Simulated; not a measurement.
# MgO: random displacements, part 2 of 2

The task, for MgO: compute energies and forces of randomly disturbed cells.

DFT PBEsol, scalar-relativistic, plane waves, PAW. The steps go on from the part before.

**11. Variant: scf.algorithm direct_min**

The COD cell was measured well above room temperature, so it is larger than a cold one.

Contents of input.yaml:

```yaml
crystal:
  lattice:
    - [4.1165249075, -0.0855958966, -0.025991568]
    - [0.0855958966, -4.3001784277, -0.0117777888]
    - [0.025991568, -0.0117777888, -4.4010568675]
  atoms:
    - { symbol: Mg, position: [0.0077382898, 0.4931949085, 0.5077106137] }
    - { symbol: Mg, position: [0.4960298296, -0.0067857535, 0.5005981942] }
    - { symbol: Mg, position: [0.4995039018, 0.4944605838, -0.0026198466] }
    - { symbol: Mg, position: [0.0003307159, -0.0028930926, 0.005546091] }
    - { symbol: O, position: [0.5086927032, 0.0080890855, 0.0010165765] }
    - { symbol: O, position: [0.0018405723, 0.5081233693, -0.0089608484] }
    - { symbol: O, position: [-0.0037556238, 0.0076250801, 0.5052026883] }
    - { symbol: O, position: [0.4896196112, 0.4981858189, 0.4915065313] }
basis:
  ecutwfc: 420
kpoints:
  mp_grid: { grid: [6, 6, 6] }
hamiltonian:
  xc: pbesol
scf:
  occupations: { method: gaussian, width: 0.05 }
  algorithm: direct_min
output:
  forces: true
  eigenvalues: true
  stress: true
```

Launch:

```bash
> dft run input.yaml --threads 2 --pin off --max-ram 5120MiB --backend cpu --events-out ev --progress --plain --runs-dir out
```

The log of the run (excerpt; [...] marks lines left out):

```text
Warning: RAYON_NUM_THREADS=2 ignored (pool sized by the plan → 2); use --threads N
[...]
Pseudopotentials: kind: paw
Pseudopotential: Mg, paw, valence charge 10, recommended cutoff 420 eV (normal), Mg.paw
Pseudopotential: O, paw, valence charge 6, recommended cutoff 420 eV (normal), O.paw
Functional definition: PBEsol
[...]
Crystal: 8 atoms, lattice volume = 77.871 Å³
[...]
  atom   5  O     -0.50397489     0.31454910     0.02270542
  atom   6  O     -0.07463753     0.21343327    -0.23754535
  atom   7  O      0.12792785     0.31297190     0.18139139
  atom   8  O      0.66113642    -0.13780372    -0.18531044
[...]
--- Stress (GPa, compression-positive) ---
        2.469397       5.993550       1.789614
        5.993550      -5.713546      -0.784557
        1.789615      -0.784557      -9.304626
  P = ⅓ Tr σ = -4.1829 GPa (-41.829 kbar)
--- Band table (eV; the first three rows and the last of 112) ---
[...]
```

Run time: 53 s. Hardware: 2 threads of Arm Neoverse V1, shared host; peak memory 0.89 GiB.

```csv
run,ending,energy change,pressure (GPa),gap (eV),force (eV/Å),cycles,time
step 10,converged,0,-4.2,4.06,0.73,7,15 s
variant,converged,0.0 meV/atom,-4.2,4.06,0.73,5,53 s
```

With the changed solver the energy agrees within 0.5 meV/atom. Cost: 5 SCF cycles against 7, 53 s against 15 s.

**12. At rms move = 0.191 Å**

Contents of input.yaml:

```yaml
crystal:
  lattice:
    - [4.2703, 0.0, 0.0]
    - [0.0, -4.2703, 0.0]
    - [0.0, 0.0, -4.2703]
  atoms:
    - { symbol: Mg, position: [0.0085111243, 0.470785811, 0.5101592875] }
    - { symbol: Mg, position: [0.5004374891, -0.0057998252, 0.5251436671] }
    - { symbol: Mg, position: [0.4965124728, 0.4710686855, -0.0471029159] }
    - { symbol: Mg, position: [0.0338899724, 0.0299020404, 0.0222424871] }
    - { symbol: O, position: [0.4794722772, -0.0097418483, 0.0064454113] }
    - { symbol: O, position: [-0.0394396869, 0.5006492616, 0.0045021906] }
    - { symbol: O, position: [0.0163845399, 0.0128799171, 0.43973474] }
    - { symbol: O, position: [0.5042318113, 0.5302559579, 0.5388751323] }
basis:
  ecutwfc: 420
kpoints:
  mp_grid: { grid: [6, 6, 6] }
hamiltonian:
  xc: pbesol
scf:
  occupations: { method: gaussian, width: 0.05 }
output:
  forces: true
  stress: true
  eigenvalues: true
```

Launch:

```bash
> dft run input.yaml --threads 2 --pin off --max-ram 5120MiB --backend cpu --events-out ev --progress --plain --runs-dir out
```

The log of the run (excerpt; [...] marks lines left out):

```text
[...]
SCF converged after 7 iterations
Free energy (F): -9901.578136 eV
[...]
E sigma→0 (E₀):  -9901.578136 eV
Fermi energy:    9.480086 eV
[...]
--- Forces (eV/Å), atoms counted from 1 ---
  atom   1  Mg    -0.54008554    -1.71756409     0.72211032
  atom   2  Mg     0.41385985     0.20422658     1.29952920
  atom   3  Mg     0.15027012    -1.13553758    -3.85761240
  atom   4  Mg    -1.79235986     1.41868616     2.13446434
  atom   5  O      1.11942172    -0.67910583     0.56406412
  atom   6  O      1.58480636     0.20622191     0.51919007
  atom   7  O     -0.54366746     0.32793830    -4.33043767
  atom   8  O     -0.39219505     1.37512665     2.94865356
[...]
--- Stress (GPa, compression-positive) ---
        0.385879       0.010100       0.321359
        0.010100      -0.421186      -0.891747
        0.321358      -0.891747      16.296809
  P = ⅓ Tr σ = 5.4205 GPa (54.205 kbar)
--- Band table (eV; the first three rows and the last of 112) ---
[...]
```

Run time: 16 s. Hardware: 2 threads of Arm Neoverse V1, shared host; peak memory 0.47 GiB.

**13. Changed: accuracy low, ecutwfc left out**

input.yaml: that of step 12 with these lines changed.

```diff
@@ -14,4 +14,2 @@
     - { symbol: O, position: [0.5042318113, 0.5302559579, 0.5388751323] }
-basis:
-  ecutwfc: 420
 kpoints:
@@ -24,3 +22,4 @@
   forces: true
+  eigenvalues: true
   stress: true
-  eigenvalues: true
+accuracy: low
```

Launch:

```bash
> dft run input.yaml --threads 2 --pin off --max-ram 5120MiB --backend cpu --events-out ev --progress --plain --runs-dir out
```

The log of the run (excerpt; [...] marks lines left out):

```text
Warning: RAYON_NUM_THREADS=2 ignored (pool sized by the plan → 2); use --threads N
[...]
Pseudopotentials: kind: paw
Pseudopotential: Mg, paw, valence charge 10, recommended cutoff 420 eV (normal), Mg.paw
Pseudopotential: O, paw, valence charge 6, recommended cutoff 420 eV (normal), O.paw
Functional definition: PBEsol
[...]
Crystal: 8 atoms, lattice volume = 77.871 Å³
[...]
  atom   5  O      1.11942172    -0.67910583     0.56406412
  atom   6  O      1.58480636     0.20622191     0.51919007
  atom   7  O     -0.54366746     0.32793830    -4.33043767
  atom   8  O     -0.39219505     1.37512665     2.94865356
[...]
--- Stress (GPa, compression-positive) ---
        0.385879       0.010100       0.321359
        0.010100      -0.421186      -0.891747
        0.321358      -0.891747      16.296809
  P = ⅓ Tr σ = 5.4205 GPa (54.205 kbar)
--- Band table (eV; the first three rows and the last of 112) ---
[...]
```

Wall time 16 s (2 threads of Arm Neoverse V1, shared host); peak memory 0.47 GiB.

```csv
run,ending,energy change,pressure (GPa),gap (eV),force (eV/Å),cycles,time
step 12,converged,0,5.4,4.07,4.38,7,16 s
variant,converged,0.0 meV/atom,5.4,4.07,4.38,7,16 s
```

The changed keys (accuracy and ecutwfc) make no visible difference here (energy 0.0 meV/atom).

**14. Point rms move = 0.339 Å**

Contents of input.yaml:

```yaml
crystal:
  lattice:
    - [4.2703, 0.0, 0.0]
    - [0.0, -4.2703, 0.0]
    - [0.0, 0.0, -4.2703]
  atoms:
    - { symbol: Mg, position: [0.0783354251, 0.5005894198, 0.4214274619] }
    - { symbol: Mg, position: [0.5172542648, 0.0018166233, 0.5231124883] }
    - { symbol: Mg, position: [0.462425368, 0.5151346216, -0.0265848711] }
    - { symbol: Mg, position: [0.0082321973, -0.0536865399, 0.1152006416] }
    - { symbol: O, position: [0.4748856633, -0.0273319746, 0.0286376925] }
    - { symbol: O, position: [-0.0105947223, 0.5730129828, -0.0349102118] }
    - { symbol: O, position: [0.0162948637, -0.0616111412, 0.4729064216] }
    - { symbol: O, position: [0.4531669401, 0.5520760081, 0.5002103769] }
basis:
  ecutwfc: 420
kpoints:
  mp_grid: { grid: [6, 6, 6] }
hamiltonian:
  xc: pbesol
scf:
  occupations: { method: gaussian, width: 0.05 }
output:
  forces: true
  stress: true
  eigenvalues: true
```

Launch:

```bash
> dft run input.yaml --threads 2 --pin off --max-ram 5120MiB --backend cpu --events-out ev --progress --plain --runs-dir out
```

The log of the run (excerpt; [...] marks lines left out):

```text
[...]
SCF converged after 7 iterations
Free energy (F): -9896.700238 eV
[...]
E sigma→0 (E₀):  -9896.700238 eV
Fermi energy:    9.401144 eV
[...]
--- Forces (eV/Å), atoms counted from 1 ---
  atom   1  Mg    -7.29734494     1.96178896    -2.03645917
  atom   2  Mg     0.14798050    -0.06827028    -0.41975946
  atom   3  Mg     1.71183420     0.43791807     0.37908268
[...]
  atom   5  O      0.90091920    -2.56506426     0.45813353
  atom   6  O     -0.37962381     5.94959244     0.24332211
  atom   7  O     -0.82740037    -3.46774996   -11.85215580
  atom   8  O      6.71951952     2.51009472    -0.54025735
[...]
--- Stress (GPa, compression-positive) ---
       20.990929      -0.658167      -1.384139
       -0.658167      23.312965       1.517348
       -1.384139       1.517336      44.925747
  P = ⅓ Tr σ = 29.7432 GPa (297.432 kbar)
--- Band table (eV; the first three rows and the last of 112) ---
[...]
```

It took 15 s on 2 threads of Arm Neoverse V1, shared host; peak memory 0.47 GiB.

**15. Changed: xc_grid 4, preconditioner resta**

input.yaml: that of step 14 with these lines changed.

```diff
@@ -16,2 +16,3 @@
   ecutwfc: 420
+  xc_grid: 4
 kpoints:
@@ -22,5 +23,6 @@
   occupations: { method: gaussian, width: 0.05 }
+  mixing: { preconditioner: resta }
 output:
   forces: true
+  eigenvalues: true
   stress: true
-  eigenvalues: true
```

Launch:

```bash
> dft run input.yaml --threads 2 --pin off --max-ram 5120MiB --backend cpu --events-out ev --progress --plain --runs-dir out
```

The log of the run (excerpt; [...] marks lines left out):

```text
Warning: RAYON_NUM_THREADS=2 ignored (pool sized by the plan → 2); use --threads N
[...]
Pseudopotentials: kind: paw
Pseudopotential: Mg, paw, valence charge 10, recommended cutoff 420 eV (normal), Mg.paw
Pseudopotential: O, paw, valence charge 6, recommended cutoff 420 eV (normal), O.paw
Functional definition: PBEsol
[...]
Crystal: 8 atoms, lattice volume = 77.871 Å³
[...]
  atom   5  O      0.90090795    -2.56505766     0.45814165
  atom   6  O     -0.37963616     5.94957124     0.24333462
  atom   7  O     -0.82741029    -3.46779599   -11.85221466
  atom   8  O      6.71949510     2.51009792    -0.54025148
[...]
--- Stress (GPa, compression-positive) ---
       20.990729      -0.658039      -1.384112
       -0.658038      23.312796       1.517340
       -1.384111       1.517331      44.925826
  P = ⅓ Tr σ = 29.7431 GPa (297.431 kbar)
--- Band table (eV; the first three rows and the last of 112) ---
[...]
```

Run time: 16 s. Hardware: 2 threads of Arm Neoverse V1, shared host; peak memory 0.52 GiB.

```csv
run,ending,energy change,pressure (GPa),gap (eV),force (eV/Å),cycles,time
step 14,converged,0,29.7,3.47,14.60,7,15 s
variant,converged,0.0 meV/atom,29.7,3.47,14.60,7,16 s
```

Changing the numerical grids and mixing leaves the energy as it was (0.0 meV/atom).

**16. At rms move = 0.366 Å**

Contents of input.yaml:

```yaml
crystal:
  lattice:
    - [4.3140730792, -0.0126677647, 0.0045572384]
    - [0.0126677647, -4.2080481629, 0.0442534057]
    - [-0.0045572384, 0.0442534057, -4.2460756352]
  atoms:
    - { symbol: Mg, position: [0.0260894617, 0.462115326, 0.4354056696] }
    - { symbol: Mg, position: [0.4751496749, -0.0092420684, 0.5284824106] }
    - { symbol: Mg, position: [0.5493844794, 0.4911667814, -0.0251330288] }
    - { symbol: Mg, position: [-0.0582801787, -0.06508497, 0.063004747] }
    - { symbol: O, position: [0.5783517944, -0.0041236402, 0.0906410863] }
    - { symbol: O, position: [-0.0220410171, 0.5210213861, -0.0931845761] }
    - { symbol: O, position: [-0.0277140789, -0.0008549275, 0.4986306292] }
    - { symbol: O, position: [0.4790598643, 0.6050021124, 0.5021530623] }
basis:
  ecutwfc: 420
kpoints:
  mp_grid: { grid: [6, 6, 6] }
hamiltonian:
  xc: pbesol
scf:
  occupations: { method: gaussian, width: 0.05 }
output:
  forces: true
  stress: true
  eigenvalues: true
  write_density: true
  write_potential: true
  elf: true
  volumetric_format: npy
```

Launch:

```bash
> dft run input.yaml --threads 2 --pin off --max-ram 5120MiB --backend cpu --events-out ev --progress --plain --runs-dir out
```

The log of the run (excerpt; [...] marks lines left out):

```text
Warning: RAYON_NUM_THREADS=2 ignored (pool sized by the plan → 2); use --threads N
[...]
Pseudopotentials: kind: paw
Pseudopotential: Mg, paw, valence charge 10, recommended cutoff 420 eV (normal), Mg.paw
Pseudopotential: O, paw, valence charge 6, recommended cutoff 420 eV (normal), O.paw
Functional definition: PBEsol
[...]
Crystal: 8 atoms, lattice volume = 77.073 Å³
[...]
  atom   5  O    -10.10254029    -2.73540702     2.90881634
  atom   6  O      1.99502309     1.94097798    -2.47238020
  atom   7  O      1.78253179    -0.67690467    -1.12635628
  atom   8  O      0.03542806    10.00578209     0.47151091
[...]
--- Stress (GPa, compression-positive) ---
       34.100906       2.896084      -1.331321
        2.896088      35.446567       1.146312
       -1.331323       1.146311       7.041564
  P = ⅓ Tr σ = 25.5297 GPa (255.297 kbar)
--- Band table (eV; the first three rows and the last of 112) ---
[...]
```

It took 22 s on 2 threads of Arm Neoverse V1, shared host; peak memory 0.48 GiB.

Density in a lattice plane of the grid's cell (edges 4.31 and 4.25 Å, at 0.491 of the third edge), which holds Mg and O.

Ten even steps from '0' (0.08 e/Å³) to '9' (27.11 e/Å³):
```
211000000003798410000112
211000000001354200000122
210000000000011000000112
100000000000000000000001
000000000000000000000000
000000000000000000000000
000000000000000000000000
000000000000000000000000
110000000000000000000000
553100000001100000000012
895200000000000000000014
775200000000000000000014
332000000000000000000001
000000000000000000000000
000000000000000000000000
000000000000000000000000
000000000000000000000000
000000000000011000000000
000000000001354200000000
110000000003798410000011
```
Columns run along the first of these edges and rows up along the second, over one cell in 24 and 20 even steps from the bottom left corner. Atoms in the plane (fractional): Mg at (0.03, 0.44), Mg at (0.55, 0.97), O at (0.98, 0.91).

ELF in the same plane.

Ten even steps from ' ' (0.03) to '@' (0.83):
```
++##@@@@@@##==..  ..====--::::==--..::**@@@@##++
==##@@@@@@##==..    ::==========::..--##@@@@##==
##%%@@@@%%**--..    ..::--==--::..  --##@@@@%%##
@@@@@@@@##==..          ......      --##@@@@@@@@
@@@@@@##==::..  ..::::::::....      ::++##@@@@@@
##**++--::    ::--++####****==--..  ..::==**####
......      ..--**%%@@@@@@@@%%**--..    ..::::::
......      ::++%%@@@@@@@@@@@@%%**--..        ..
======::    --##@@@@@@@@@@@@@@@@##++::      ::--
==--====::  --##@@@@@@@@@@@@@@@@%%**::    ..====
::::--==::..::**@@@@@@@@@@@@@@@@%%**::    ::====
----====::  ::++%%@@@@@@@@@@@@%%##++::    ::====
======--..  ..++##%%@@@@@@@@%%##**==..    ..--==
------..    ..--++**########**++==::..      ..::
            ..::--======----::::....            
........      ........                ..::::::::
**++++==--::..          ......      ..::==******
%%%%%%##++--::      ..--======--..  ..==##%%%%%%
@@@@@@%%##++--      --==========--....++%%@@@@@@
%%@@@@@@%%**--..  ..====--::::==--..::**@@@@@@%%
```
Columns run along the first of these edges and rows up along the second, over one cell in 24 and 20 even steps from the bottom left corner. Atoms in the plane (fractional): Mg at (0.03, 0.44), Mg at (0.55, 0.97), O at (0.98, 0.91).

Both are smooth fields of the valence electrons: close to the nuclei they are not physical.

The highest ELF values outside the cores: 0.86 in the shell around O, 0.6 Å from O; 0.85 on the O–Mg line, 0.7 Å from O; 0.84 beside O, off the lines to its neighbours, 0.6 Å from O.

**17. Variant: symmetry.detect false**

input.yaml: that of step 16 with these lines changed.

```diff
@@ -14,2 +14,3 @@
     - { symbol: O, position: [0.4790598643, 0.6050021124, 0.5021530623] }
+  symmetry: { detect: false }
 basis:
@@ -24,7 +25,3 @@
   forces: true
+  eigenvalues: true
   stress: true
-  eigenvalues: true
-  write_density: true
-  write_potential: true
-  elf: true
-  volumetric_format: npy
```

Launch:

```bash
> dft run input.yaml --threads 2 --pin off --max-ram 5120MiB --backend cpu --events-out ev --progress --plain --runs-dir out
```

The log of the run (excerpt; [...] marks lines left out):

```text
Warning: RAYON_NUM_THREADS=2 ignored (pool sized by the plan → 2); use --threads N
[...]
Pseudopotentials: kind: paw
Pseudopotential: Mg, paw, valence charge 10, recommended cutoff 420 eV (normal), Mg.paw
Pseudopotential: O, paw, valence charge 6, recommended cutoff 420 eV (normal), O.paw
Functional definition: PBEsol
[...]
Crystal: 8 atoms, lattice volume = 77.073 Å³
[...]
  atom   5  O    -10.10254045    -2.73540711     2.90881632
  atom   6  O      1.99502337     1.94097789    -2.47238015
  atom   7  O      1.78253223    -0.67690486    -1.12635603
  atom   8  O      0.03542782    10.00578223     0.47151069
[...]
--- Stress (GPa, compression-positive) ---
       34.100905       2.896083      -1.331321
        2.896088      35.446565       1.146311
       -1.331323       1.146311       7.041563
  P = ⅓ Tr σ = 25.5297 GPa (255.297 kbar)
--- Band table (eV; the first three rows and the last of 112) ---
[...]
```

It took 16 s on 2 threads of Arm Neoverse V1, shared host; peak memory 0.47 GiB.

```csv
run,ending,energy change,pressure (GPa),gap (eV),force (eV/Å),cycles,time
step 16,converged,0,25.5,3.35,10.86,7,22 s
variant,converged,0.0 meV/atom,25.5,3.35,10.86,7,16 s
```

Energy and cycle count are those of the reference, so the change (use of symmetry) left the result and the number of cycles as they were.

**18. Point rms move = 0.170 Å**

Contents of input.yaml:

```yaml
crystal:
  lattice:
    - [4.2703, 0.0, 0.0]
    - [0.0, -4.2703, 0.0]
    - [0.0, 0.0, -4.2703]
  atoms:
    - { symbol: Mg, position: [-0.0126116402, 0.4836970311, 0.5143296764] }
    - { symbol: Mg, position: [0.5080270467, 0.0240741888, 0.4961462439] }
    - { symbol: Mg, position: [0.4943417675, 0.4790190256, 0.0031159342] }
    - { symbol: Mg, position: [-0.0024062089, 0.019328812, 0.0209773297] }
    - { symbol: O, position: [0.4597907569, -0.0145854217, -0.0235635459] }
    - { symbol: O, position: [0.0230554243, 0.4624732795, 0.0170379553] }
    - { symbol: O, position: [0.0530145799, 0.0333173576, 0.4707632565] }
    - { symbol: O, position: [0.4767882739, 0.5126757272, 0.5011931499] }
basis:
  ecutwfc: 420
kpoints:
  mp_grid: { grid: [6, 6, 6] }
hamiltonian:
  xc: pbesol
scf:
  occupations: { method: gaussian, width: 0.05 }
output:
  forces: true
  stress: true
  eigenvalues: true
```

Launch:

```bash
> dft run input.yaml --threads 2 --pin off --max-ram 5120MiB --backend cpu --events-out ev --progress --plain --runs-dir out
```

The log of the run (excerpt; [...] marks lines left out):

```text
Warning: RAYON_NUM_THREADS=2 ignored (pool sized by the plan → 2); use --threads N
[...]
Pseudopotentials: kind: paw
Pseudopotential: Mg, paw, valence charge 10, recommended cutoff 420 eV (normal), Mg.paw
Pseudopotential: O, paw, valence charge 6, recommended cutoff 420 eV (normal), O.paw
Functional definition: PBEsol
[...]
Crystal: 8 atoms, lattice volume = 77.871 Å³
[...]
  atom   5  O      2.56493895    -0.29769524    -0.60340272
  atom   6  O     -1.90635178    -2.06065201     0.77311275
  atom   7  O     -2.91682758     1.50700057    -1.45922997
  atom   8  O      1.80995633     0.26849434     0.00322309
[...]
--- Stress (GPa, compression-positive) ---
       -1.514745       0.430182      -0.075356
        0.430182       3.394221      -0.590026
       -0.075356      -0.590026       0.441157
  P = ⅓ Tr σ = 0.7735 GPa (7.735 kbar)
--- Band table (eV; the first three rows and the last of 112) ---
[...]
```

It took 15 s on 2 threads of Arm Neoverse V1, shared host; peak memory 0.47 GiB.

**19. All points together**

Collected from the runs (energy zero: the undisturbed cell):

```csv
rms move (Å),ΔE (meV/atom),largest force (eV/Å),shortest distance (Å),pressure (GPa),gap on the mesh (eV)
0.000,0.0,0.00,2.13,-5.8,4.25
0.045,29.4,0.73,1.99,-4.2,4.06
0.046,63.3,0.58,2.08,-8.0,3.58
0.170,178.2,3.59,1.90,0.8,3.73
0.191,231.4,4.38,1.79,5.4,4.07
0.225,309.6,4.93,1.75,8.9,3.91
0.339,841.1,14.60,1.53,29.7,3.47
0.349,912.8,10.03,1.60,39.0,3.61
0.366,769.3,10.86,1.59,25.5,3.35
```

**20. Results**

The summary covers parts 1 to 2.

```
                                                                        quantity                                     value
                                                                  costliest cell  912.8 meV/atom at an rms move of 0.349 Å
step 5, run with basis.precision f64, eigensolver.kind davidson (against step 4)                              0.0 meV/atom
                                    step 7, run with max_iter 3 (against step 6)               not converged, 3 SCF cycles
                    step 11, run with scf.algorithm direct_min (against step 10)                              0.0 meV/atom
              step 13, run with accuracy low, ecutwfc left out (against step 12)                              0.0 meV/atom
             step 15, run with xc_grid 4, preconditioner resta (against step 14)                              0.0 meV/atom
                       step 17, run with symmetry.detect false (against step 16)                              0.0 meV/atom
```

What this shows: The cost runs from 29.4 to 912.8 meV/atom. Energy over the square of the rms move lies between 5.7 and 29.8 eV/Å² per atom; a harmonic solid under isotropic random moves would keep it roughly constant, while strain and close contacts change it. The gap on the mesh stays between 3.35 and 4.25 eV.
